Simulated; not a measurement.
**Si2W: sliding across a plane**

The task, for Si2W: slide the crystal rigidly across a (0 0 1) plane.

Method: DFT PBEsol, scalar-relativistic, plane waves, PAW.

4 further runs of the same task are left out: 2 that didn't finish, 2 set aside as unsound or not needed.

## (1) The starting structure

It takes space group I4/mmm (No. 139, tetragonal). The conventional cell has a = 3.202 Å, b = 3.202 Å, c = 7.816 Å, α = 90.00°, β = 90.00°, γ = 90.00°. Si (site symmetry 4mm) has 5 Si at 2.59 to 2.62 Å and 5 W at 2.61 Å as nearest neighbours. W (site symmetry 4/mmm) is surrounded by 10 Si at 2.61 Å.

Coordinates:

```cif
data_structure
_symmetry_space_group_name_H-M 'I4/mmm'
_symmetry_Int_Tables_number 139
_cell_length_a 3.2025
_cell_length_b 3.2025
_cell_length_c 7.8157
_cell_angle_alpha 90.000
_cell_angle_beta 90.000
_cell_angle_gamma 90.000
_cell_volume 80.16
loop_
_atom_site_label
_atom_site_type_symbol
_atom_site_symmetry_multiplicity
_atom_site_Wyckoff_symbol
_atom_site_fract_x
_atom_site_fract_y
_atom_site_fract_z
_atom_site_occupancy
Si1 Si 4 e 0.50000 0.50000 0.83450 1
W1 W 2 a 0.00000 0.00000 0.00000 1
```

It is built from the cell relaxed beforehand with the same method (13.36 Å³/atom).

## (2) Zero of energy

The cell is repeated 4 times, 12 atoms in all. The reference gives a free energy of -46003.5879 eV, pressure 0.01 GPa, largest force 0.004 eV/Å and gap on the mesh none (metal). It was computed beforehand with the settings of the runs below.

## (3) Setting up sliding across a plane

The cut lies on the cell's a–b face, a (0 0 1) plane of area 10.26 Å², between layers 1.32 Å apart (Si below, Si above); the cell is 15.6 Å thick. Vector c is tilted by f times 1·a − 1·b (length 4.529 Å) with the atoms' Cartesian places fixed: one unrelaxed fault per cell.

## (4) f = 0.167

Input file input.yaml:

```yaml
crystal:
  lattice:
    - [-3.2024995638, 0.0, 0.0]
    - [0.0, -3.2024995638, 0.0]
    - [-0.5338566773, 0.5338566773, 15.6314650473]
  atoms:
    - { symbol: Si, position: [0.451282013, 0.548717987, 0.2922494723] }
    - { symbol: Si, position: [0.992957013, 1.007042987, 0.0422494723] }
    - { symbol: Si, position: [0.367932013, 0.632067987, 0.7922494723] }
    - { symbol: Si, position: [0.909607013, 1.090392987, 0.5422494723] }
    - { symbol: Si, position: [0.423692987, 0.576307013, 0.4577505277] }
    - { symbol: Si, position: [0.965367987, 1.034632013, 0.2077505277] }
    - { symbol: Si, position: [0.340342987, 0.659657013, 0.9577505277] }
    - { symbol: Si, position: [0.882017987, 1.117982013, 0.7077505277] }
    - { symbol: W, position: [-0.1458625, 1.1458625, 0.875] }
    - { symbol: W, position: [0.3958125, 0.6041875, 0.625] }
    - { symbol: W, position: [-0.0625125, 0.0625125, 0.375] }
    - { symbol: W, position: [0.4791625, 0.5208375, 0.125] }
basis:
  ecutwfc: 420
kpoints:
  mp_grid: { grid: [15, 15, 3] }
hamiltonian:
  xc: pbesol
scf:
  occupations: { method: gaussian, width: 0.15 }
output:
  forces: true
  stress: true
  eigenvalues: true
```

Started as:

```console
$ dft run input.yaml --threads 2 --pin off --max-ram 5120MiB --backend cpu --events-out ev --progress --plain --runs-dir out
```

The program printed, shortened:

```text
Warning: RAYON_NUM_THREADS=2 ignored (pool sized by the plan → 2); use --threads N
[...]
Pseudopotentials: kind: paw
Pseudopotential: Si, paw, valence charge 4, recommended cutoff 420 eV (normal), Si.paw
Pseudopotential: W, paw, valence charge 14, recommended cutoff 420 eV (normal), W.paw
Functional definition: PBEsol
[...]
Crystal: 12 atoms, lattice volume = 160.316 Å³
Basis set: ecut = 420 eV, 3149 PW (Γ), exchange–correlation on 48×48×216 points (8 copies of the dense FFT grid, shifted against one another)
Bands: 56, of which v1, the nominal top of the filled ones, is band 44 counted from 1 (43 counted from 0)
Symmetry: 4 space group operations
Space group: C2/m (ITA 12), of the structure as read, at distance tolerance 5.4e-5 Å
k-points: 184 of 675
[...]
SCF iter   1: F=—  HF=-46001.582777 eV  |F-HF|=—  |Δ(HF+E_count)|=         —  Δρ=5.44e-3  dr2=1.30e-1  ethr=1.77e-3  ⟨swp⟩=7.2  Hψ=45882  notcnv=0
[...]
SCF iter   8: F=-46001.571235 eV  HF=-46001.571235 eV  |F-HF|=1.32e-8  |Δ(HF+E_count)|=   3.97e-8  Δρ=1.78e-6  dr2=1.58e-8  ethr=1.14e-10  ⟨swp⟩=10.5  Hψ=44440  notcnv=0
[...]
SCF converged after 8 iterations
Free energy (F): -46001.571235 eV
[...]
E sigma→0 (E₀):  -46001.561928 eV
Entropy (-TS):   -0.018615 eV (-1.551 meV/atom)
Fermi energy:    16.704125 eV
[...]
--- Forces (eV/Å), atoms counted from 1 ---
  atom   1  Si    -0.02280262     0.02280262    -0.15322606
  atom   2  Si     3.68158332    -3.68158332     3.97493272
  atom   3  Si    -0.00280267     0.00280267    -0.03270679
  atom   4  Si     0.00398815    -0.00398815    -0.03075172
  atom   5  Si    -0.00398815     0.00398815     0.03075172
  atom   6  Si     0.00280267    -0.00280267     0.03270679
  atom   7  Si    -3.68158332     3.68158332    -3.97493272
  atom   8  Si     0.02280262    -0.02280262     0.15322606
[...]
--- Stress (GPa, compression-positive) ---
        2.743492      -2.428079       7.851367
       -2.428079       2.743492      -7.851367
        7.851367      -7.851367       5.683301
  P = ⅓ Tr σ = 3.7234 GPa (37.234 kbar)
--- Band table (eV; the first three rows and the last of 184) ---
[...]
```

It took 49 s on 2 threads of Arm Neoverse V2, shared host; peak memory 1.2 GiB.

## (5) Changing settings: eigensolver.kind davidson

Edit input.yaml of step 4 so:

```diff
@@ -26,5 +26,6 @@
   occupations: { method: gaussian, width: 0.15 }
+  eigensolver: { kind: davidson }
 output:
   forces: true
+  eigenvalues: true
   stress: true
-  eigenvalues: true
```

Started as:

```console
$ dft run input.yaml --threads 2 --pin off --max-ram 5120MiB --backend cpu --events-out ev --progress --plain --runs-dir out
```

The program printed, shortened:

```text
Warning: RAYON_NUM_THREADS=2 ignored (pool sized by the plan → 2); use --threads N
[...]
Pseudopotentials: kind: paw
Pseudopotential: Si, paw, valence charge 4, recommended cutoff 420 eV (normal), Si.paw
Pseudopotential: W, paw, valence charge 14, recommended cutoff 420 eV (normal), W.paw
Functional definition: PBEsol
[...]
Crystal: 12 atoms, lattice volume = 160.316 Å³
Basis set: ecut = 420 eV, 3149 PW (Γ), exchange–correlation on 48×48×216 points (8 copies of the dense FFT grid, shifted against one another)
Bands: 56, of which v1, the nominal top of the filled ones, is band 44 counted from 1 (43 counted from 0)
Symmetry: 4 space group operations
Space group: C2/m (ITA 12), of the structure as read, at distance tolerance 5.4e-5 Å
k-points: 184 of 675
[...]
SCF iter   1: F=—  HF=-46001.580899 eV  |F-HF|=—  |Δ(HF+E_count)|=         —  Δρ=5.33e-3  dr2=1.29e-1  ethr=1.77e-3  ⟨swp⟩=10.4  Hψ=47583  notcnv=1
[...]
SCF converged after 8 iterations
Free energy (F): -46001.571235 eV
[...]
E sigma→0 (E₀):  -46001.561928 eV
Entropy (-TS):   -0.018615 eV (-1.551 meV/atom)
Fermi energy:    16.704123 eV
[...]
--- Forces (eV/Å), atoms counted from 1 ---
  atom   1  Si    -0.02280348     0.02280348    -0.15322671
  atom   2  Si     3.68159014    -3.68159014     3.97495225
  atom   3  Si    -0.00280260     0.00280260    -0.03271227
  atom   4  Si     0.00398844    -0.00398844    -0.03074297
  atom   5  Si    -0.00398844     0.00398844     0.03074297
  atom   6  Si     0.00280260    -0.00280260     0.03271227
  atom   7  Si    -3.68159014     3.68159014    -3.97495225
  atom   8  Si     0.02280348    -0.02280348     0.15322671
[...]
--- Stress (GPa, compression-positive) ---
        2.743433      -2.428090       7.851390
       -2.428090       2.743433      -7.851390
        7.851390      -7.851390       5.683209
  P = ⅓ Tr σ = 3.7234 GPa (37.234 kbar)
--- Band table (eV; the first three rows and the last of 184) ---
[...]
```

It took 78 s on 2 threads of Arm Neoverse V2, shared host; peak memory 1.1 GiB.

```
    run     ending  energy change  pressure (GPa)  gap (eV)  force (eV/Å)  cycles  time
 step 4  converged              0             3.7      0.00          6.55       8  49 s
variant  converged   0.0 meV/atom             3.7      0.00          6.55       8  78 s
```

Energy and cycle count are those of the reference, so the change (solver) left the result and the number of cycles as they were. Cost: 78 s against 49 s.

## (6) Point f = 0.333

Input file input.yaml:

```yaml
crystal:
  lattice:
    - [-3.2024995638, 0.0, 0.0]
    - [0.0, -3.2024995638, 0.0]
    - [-1.0673931046, 1.0673931046, 15.6314650473]
  atoms:
    - { symbol: Si, position: [0.4025932509, 0.5974067491, 0.2922494723] }
    - { symbol: Si, position: [0.9859182509, 1.0140817491, 0.0422494723] }
    - { symbol: Si, position: [0.2359432509, 0.7640567491, 0.7922494723] }
    - { symbol: Si, position: [0.8192682509, 1.1807317491, 0.5422494723] }
    - { symbol: Si, position: [0.3474317491, 0.6525682509, 0.4577505277] }
    - { symbol: Si, position: [0.9307567491, 1.0692432509, 0.2077505277] }
    - { symbol: Si, position: [0.1807817491, 0.8192182509, 0.9577505277] }
    - { symbol: Si, position: [0.7641067491, 1.2358932509, 0.7077505277] }
    - { symbol: W, position: [-0.2916375, 1.2916375, 0.875] }
    - { symbol: W, position: [0.2916875, 0.7083125, 0.625] }
    - { symbol: W, position: [-0.1249875, 0.1249875, 0.375] }
    - { symbol: W, position: [0.4583375, 0.5416625, 0.125] }
basis:
  ecutwfc: 420
kpoints:
  mp_grid: { grid: [15, 15, 3] }
hamiltonian:
  xc: pbesol
scf:
  occupations: { method: gaussian, width: 0.15 }
output:
  forces: true
  stress: true
  eigenvalues: true
```

Started as:

```console
$ dft run input.yaml --threads 2 --pin off --max-ram 5120MiB --backend cpu --events-out ev --progress --plain --runs-dir out
```

The program printed, shortened:

```text
Warning: RAYON_NUM_THREADS=2 ignored (pool sized by the plan → 2); use --threads N
[...]
Pseudopotentials: kind: paw
Pseudopotential: Si, paw, valence charge 4, recommended cutoff 420 eV (normal), Si.paw
Pseudopotential: W, paw, valence charge 14, recommended cutoff 420 eV (normal), W.paw
Functional definition: PBEsol
[...]
Crystal: 12 atoms, lattice volume = 160.316 Å³
Basis set: ecut = 420 eV, 3121 PW (Γ), exchange–correlation on 48×48×216 points (8 copies of the dense FFT grid, shifted against one another)
Bands: 56, of which v1, the nominal top of the filled ones, is band 44 counted from 1 (43 counted from 0)
Symmetry: 4 space group operations
Space group: C2/m (ITA 12), of the structure as read, at distance tolerance 5.4e-5 Å
k-points: 184 of 675
[...]
SCF iter   1: F=—  HF=-45992.131665 eV  |F-HF|=—  |Δ(HF+E_count)|=         —  Δρ=7.68e-3  dr2=8.76e-1  ethr=1.77e-3  ⟨swp⟩=7.2  Hψ=46401  notcnv=0
[...]
SCF converged after 8 iterations
Free energy (F): -45992.080741 eV
[...]
E sigma→0 (E₀):  -45992.072995 eV
Entropy (-TS):   -0.015492 eV (-1.291 meV/atom)
Fermi energy:    16.643494 eV
[...]
--- Forces (eV/Å), atoms counted from 1 ---
  atom   1  Si     0.00108604    -0.00108604    -0.29770489
  atom   2  Si    14.56177719   -14.56177719    35.25477164
  atom   3  Si    -0.04496096     0.04496096     0.05854491
  atom   4  Si    -0.01028890     0.01028890    -0.05063729
  atom   5  Si     0.01028890    -0.01028890     0.05063729
  atom   6  Si     0.04496096    -0.04496096    -0.05854491
  atom   7  Si   -14.56177719    14.56177719   -35.25477164
  atom   8  Si    -0.00108604     0.00108604     0.29770489
[...]
--- Stress (GPa, compression-positive) ---
        6.954471      -6.681682      17.395863
       -6.681682       6.954471     -17.395863
       17.395863     -17.395863      45.356088
  P = ⅓ Tr σ = 19.7550 GPa (197.550 kbar)
--- Band table (eV; the first three rows and the last of 184) ---
[...]
```

It took 50 s on 2 threads of Arm Neoverse V2, shared host; peak memory 1.2 GiB.

## (7) f = 0.083

Input file input.yaml:

```yaml
crystal:
  lattice:
    - [-3.2024995638, 0.0, 0.0]
    - [0.0, -3.2024995638, 0.0]
    - [-0.2667682137, 0.2667682137, 15.6314650473]
  atoms:
    - { symbol: Si, position: [0.475655619, 0.524344381, 0.2922494723] }
    - { symbol: Si, position: [0.996480619, 1.003519381, 0.0422494723] }
    - { symbol: Si, position: [0.434005619, 0.565994381, 0.7922494723] }
    - { symbol: Si, position: [0.954830619, 1.045169381, 0.5422494723] }
    - { symbol: Si, position: [0.461869381, 0.538130619, 0.4577505277] }
    - { symbol: Si, position: [0.982694381, 1.017305619, 0.2077505277] }
    - { symbol: Si, position: [0.420219381, 0.579780619, 0.9577505277] }
    - { symbol: Si, position: [0.941044381, 1.058955619, 0.7077505277] }
    - { symbol: W, position: [-0.0728875, 1.0728875, 0.875] }
    - { symbol: W, position: [0.4479375, 0.5520625, 0.625] }
    - { symbol: W, position: [-0.0312375, 0.0312375, 0.375] }
    - { symbol: W, position: [0.4895875, 0.5104125, 0.125] }
basis:
  ecutwfc: 420
kpoints:
  mp_grid: { grid: [15, 15, 3] }
hamiltonian:
  xc: pbesol
scf:
  occupations: { method: gaussian, width: 0.15 }
output:
  forces: true
  stress: true
  eigenvalues: true
```

Started as:

```console
$ dft run input.yaml --threads 2 --pin off --max-ram 5120MiB --backend cpu --events-out ev --progress --plain --runs-dir out
```

The program printed, shortened:

```text
[...]
SCF converged after 8 iterations
Free energy (F): -46003.158003 eV
[...]
E sigma→0 (E₀):  -46003.151128 eV
Entropy (-TS):   -0.013751 eV (-1.146 meV/atom)
Fermi energy:    16.799248 eV
[...]
--- Forces (eV/Å), atoms counted from 1 ---
  atom   1  Si    -0.01287465     0.01287465    -0.03090243
  atom   2  Si     1.16050218    -1.16050218     0.67755714
  atom   3  Si     0.01679781    -0.01679781    -0.01049728
  atom   4  Si     0.00485474    -0.00485474    -0.00246791
  atom   5  Si    -0.00485474     0.00485474     0.00246791
  atom   6  Si    -0.01679781     0.01679781     0.01049728
  atom   7  Si    -1.16050218     1.16050218    -0.67755714
  atom   8  Si     0.01287465    -0.01287465     0.03090243
[...]
--- Stress (GPa, compression-positive) ---
        0.676958      -0.555063       3.531505
       -0.555063       0.676958      -3.531505
        3.531505      -3.531505       0.931275
  P = ⅓ Tr σ = 0.7617 GPa (7.617 kbar)
--- Band table (eV; the first three rows and the last of 184) ---
[...]
```

Run time: 50 s. Hardware: 2 threads of Arm Neoverse V2, shared host; peak memory 1.2 GiB.

## (8) At f = 0.250

Input file input.yaml:

```yaml
crystal:
  lattice:
    - [-3.2024995638, 0.0, 0.0]
    - [0.0, -3.2024995638, 0.0]
    - [-0.800624891, 0.800624891, 15.6314650473]
  atoms:
    - { symbol: Si, position: [0.4269376319, 0.5730623681, 0.2922494723] }
    - { symbol: Si, position: [0.9894376319, 1.0105623681, 0.0422494723] }
    - { symbol: Si, position: [0.3019376319, 0.6980623681, 0.7922494723] }
    - { symbol: Si, position: [0.8644376319, 1.1355623681, 0.5422494723] }
    - { symbol: Si, position: [0.3855623681, 0.6144376319, 0.4577505277] }
    - { symbol: Si, position: [0.9480623681, 1.0519376319, 0.2077505277] }
    - { symbol: Si, position: [0.2605623681, 0.7394376319, 0.9577505277] }
    - { symbol: Si, position: [0.8230623681, 1.1769376319, 0.7077505277] }
    - { symbol: W, position: [-0.21875, 1.21875, 0.875] }
    - { symbol: W, position: [0.34375, 0.65625, 0.625] }
    - { symbol: W, position: [-0.09375, 0.09375, 0.375] }
    - { symbol: W, position: [0.46875, 0.53125, 0.125] }
basis:
  ecutwfc: 420
kpoints:
  mp_grid: { grid: [15, 15, 3] }
hamiltonian:
  xc: pbesol
scf:
  occupations: { method: gaussian, width: 0.15 }
output:
  forces: true
  stress: true
  eigenvalues: true
```

Started as:

```console
$ dft run input.yaml --threads 2 --pin off --max-ram 5120MiB --backend cpu --events-out ev --progress --plain --runs-dir out
```

The program printed, shortened:

```text
Warning: RAYON_NUM_THREADS=2 ignored (pool sized by the plan → 2); use --threads N
[...]
Pseudopotentials: kind: paw
Pseudopotential: Si, paw, valence charge 4, recommended cutoff 420 eV (normal), Si.paw
Pseudopotential: W, paw, valence charge 14, recommended cutoff 420 eV (normal), W.paw
Functional definition: PBEsol
[...]
Crystal: 12 atoms, lattice volume = 160.316 Å³
Basis set: ecut = 420 eV, 3137 PW (Γ), exchange–correlation on 48×48×216 points (8 copies of the dense FFT grid, shifted against one another)
Bands: 56, of which v1, the nominal top of the filled ones, is band 44 counted from 1 (43 counted from 0)
Symmetry: 4 space group operations
Space group: C2/m (ITA 12), of the structure as read, at distance tolerance 5.4e-5 Å
k-points: 184 of 675
[...]
SCF iter   1: F=—  HF=-45998.141000 eV  |F-HF|=—  |Δ(HF+E_count)|=         —  Δρ=5.79e-3  dr2=8.43e-2  ethr=1.77e-3  ⟨swp⟩=7.2  Hψ=46143  notcnv=0
[...]
SCF converged after 8 iterations
Free energy (F): -45998.127390 eV
[...]
E sigma→0 (E₀):  -45998.111655 eV
Entropy (-TS):   -0.031470 eV (-2.623 meV/atom)
Fermi energy:    16.607568 eV
[...]
--- Forces (eV/Å), atoms counted from 1 ---
  atom   1  Si    -0.00550841     0.00550841    -0.29635413
  atom   2  Si     8.60301818    -8.60301818    13.78037856
  atom   3  Si    -0.02888916     0.02888916    -0.01180639
  atom   4  Si    -0.00729082     0.00729082    -0.06890408
  atom   5  Si     0.00729082    -0.00729082     0.06890408
  atom   6  Si     0.02888916    -0.02888916     0.01180639
  atom   7  Si    -8.60301818     8.60301818   -13.78037856
  atom   8  Si     0.00550841    -0.00550841     0.29635413
[...]
--- Stress (GPa, compression-positive) ---
        5.957608      -5.161436      10.770098
       -5.161436       5.957608     -10.770098
       10.770098     -10.770098      18.482406
  P = ⅓ Tr σ = 10.1325 GPa (101.325 kbar)
--- Band table (eV; the first three rows and the last of 184) ---
[...]
```

It took 51 s on 2 threads of Arm Neoverse V2, shared host; peak memory 1.2 GiB.

## (9) All points together

All points in order; energies are free energies above the reference cell:

```
    f  γ (mJ/m²)  shear traction (GPa)
0.000          0                   0.0
0.083        672                  37.7
0.167       3150                  99.3
0.250       8530                 187.3
0.333      17976                 311.2
```

Not run, since symmetry makes them alike: 0.667 repeats 0.333, 0.833 repeats 0.167, 0.750 repeats 0.250, 0.917 repeats 0.083. Energy, pressure and gap are the same there.

## (10) What came out

| quantity | value |
| --- | --- |
| highest fault energy sampled | 17976 mJ/m² at f = 0.333 |
| largest shear traction sampled | 311.2 GPa |
| step 5, run with eigensolver.kind davidson (against step 4) | 0.0 meV/atom |

What this shows: Of the points run, the one at f = 0.333 is highest, 17976 mJ/m². Nothing is relaxed, so these energies are upper bounds; letting the layers move apart would lower them. The runs treat W without spin-orbit coupling. Where forces pass 15 eV/Å atoms stand far too close, the PAW spheres overlap strongly and those numbers are rough.
